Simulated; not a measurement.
**SnF4: one candidate structure**

Aim: relax SnF4 from this start, structure listed in a database for this formula (P1, No. 1), and see where it ends.

Program: an electronic-structure code. Level of theory: DFT PBE, scalar-relativistic, plane waves, PAW. These are calculated values, not measurements.

### Step 1. Starting point

It takes space group P1 (No. 1, triclinic). The conventional cell has a = 5.045 Å, b = 5.046 Å, c = 6.333 Å, α = 69.13°, β = 66.76°, γ = 89.92°. Sn (site symmetry 1) has 8 F at 2.04 to 2.31 Å as nearest neighbours. Sn (site symmetry 1) is surrounded by 8 F at 2.03 to 2.29 Å. F (site symmetry 1) is surrounded by 2 Sn at 2.11 to 2.15 Å. Around F (site symmetry 1) lie 2 Sn at 2.05 to 2.24 Å. Around F (site symmetry 1) lie 2 Sn at 2.13 Å. F (site symmetry 1) has 2 Sn at 2.12 to 2.14 Å as nearest neighbours. F (site symmetry 1) is surrounded by 2 Sn at 2.04 to 2.29 Å. F (site symmetry 1) is surrounded by 2 Sn at 2.03 to 2.31 Å. Only part of the 10 independent sites is listed.

Structure file:

```
Sn F
1.0
     5.04481    0.00000    0.00000
     0.00740    5.04577    0.00000
     2.49912    2.25205    5.36593
Sn F
2 8
Direct
  0.99627 0.49857 0.00273
  0.49899 0.99817 0.00176
  0.87559 0.85804 0.78461
  0.63688 0.61754 0.22522
  0.13109 0.14160 0.21878
  0.14719 0.64277 0.21753
  0.35021 0.38171 0.77583
  0.37476 0.88184 0.77491
  0.83978 0.35715 0.78487
  0.63388 0.11743 0.22629
```

### Step 2. A first look at the start

The input, input.yaml:

```yaml
crystal:
  lattice:
    - [5.044807918, 0.0, 0.0]
    - [0.0073956857, 5.0457708914, 0.0]
    - [2.4991202308, 2.2520529964, 5.3659327711]
  atoms:
    - { symbol: Sn, position: [0.996273, 0.498575, 0.002733] }
    - { symbol: Sn, position: [0.498993, 0.99817, 0.001756] }
    - { symbol: F, position: [0.875586, 0.858042, 0.784612] }
    - { symbol: F, position: [0.636883, 0.617544, 0.225222] }
    - { symbol: F, position: [0.131095, 0.141602, 0.218782] }
    - { symbol: F, position: [0.147187, 0.642775, 0.217529] }
    - { symbol: F, position: [0.350209, 0.381711, 0.775831] }
    - { symbol: F, position: [0.374758, 0.881835, 0.77491] }
    - { symbol: F, position: [0.839784, 0.357148, 0.784866] }
    - { symbol: F, position: [0.633879, 0.117428, 0.226291] }
basis:
  ecutwfc: 420
kpoints:
  mp_grid: { grid: [4, 4, 4] }
hamiltonian:
  xc: pbe
scf:
  occupations: { method: gaussian, width: 0.1 }
  lower_state_search: "off"
output:
  forces: true
  stress: true
  eigenvalues: true
```

Started as:

```console
dft run input.yaml --threads 1 --pin off --max-ram 2560MiB --backend cpu --events-out ev --progress --plain --runs-dir out
```

The program printed, cut to the lines that bear on the results:

```text
Warning: RAYON_NUM_THREADS=1 ignored (pool sized by the plan → 1); use --threads N
[...]
Pseudopotentials: kind: paw
Pseudopotential: Sn, paw, valence charge 14, recommended cutoff 420 eV (normal), Sn.paw
Pseudopotential: F, paw, valence charge 7, recommended cutoff 420 eV (normal), F.paw
Functional definition: PBE
[...]
Crystal: 10 atoms, lattice volume = 136.590 Å³
Basis set: ecut = 420 eV, 2673 PW (Γ), exchange–correlation on 72×72×90 points (8 copies of the dense FFT grid, shifted against one another)
Bands: 52, of which v1, the nominal top of the filled ones, is band 42 counted from 1 (41 counted from 0)
Symmetry: 1 space group operations
Space group: P1 (ITA 1), of the structure as read, at distance tolerance 5.1e-5 Å
[...]
E sigma→0 (E₀):  -18515.315658 eV
Fermi energy:    3.548765 eV
[...]
--- Forces (eV/Å), atoms counted from 1 ---
  atom   1  Sn     0.04710018    -0.13058844    -0.06550907
  atom   2  Sn     0.02144393     0.09169025     0.01042162
  atom   3  F      0.03250205     0.00632509     0.04913411
  atom   4  F     -0.03557851     0.00050012    -0.04125404
  atom   5  F      0.06692828    -0.02404053    -0.09181908
  atom   6  F     -0.06729112    -0.02633014    -0.05135480
  atom   7  F     -0.09395723     0.06539029     0.13486242
  atom   8  F      0.05885424     0.02811203     0.07156027
[...]
--- Stress (GPa, compression-positive) ---
       -0.379307       0.041369      -0.030628
        0.041369      -0.349948      -0.298022
       -0.030628      -0.298025       0.545548
  P = ⅓ Tr σ = -0.0612 GPa (-0.612 kbar)
--- Band table (eV; the first three rows and the last of 36) ---
[...]
```

Run time: 23 s. Hardware: 1 thread of Arm Neoverse V1, shared host; peak memory 0.43 GiB.

Read-out: pressure -0.1 GPa, largest force 0.18 eV/Å, gap on this mesh 2.24 eV. By this gap the next run takes a mesh of 6×6×6 and a smearing of 0.02 eV.

(Continued in part 2 of 4.)
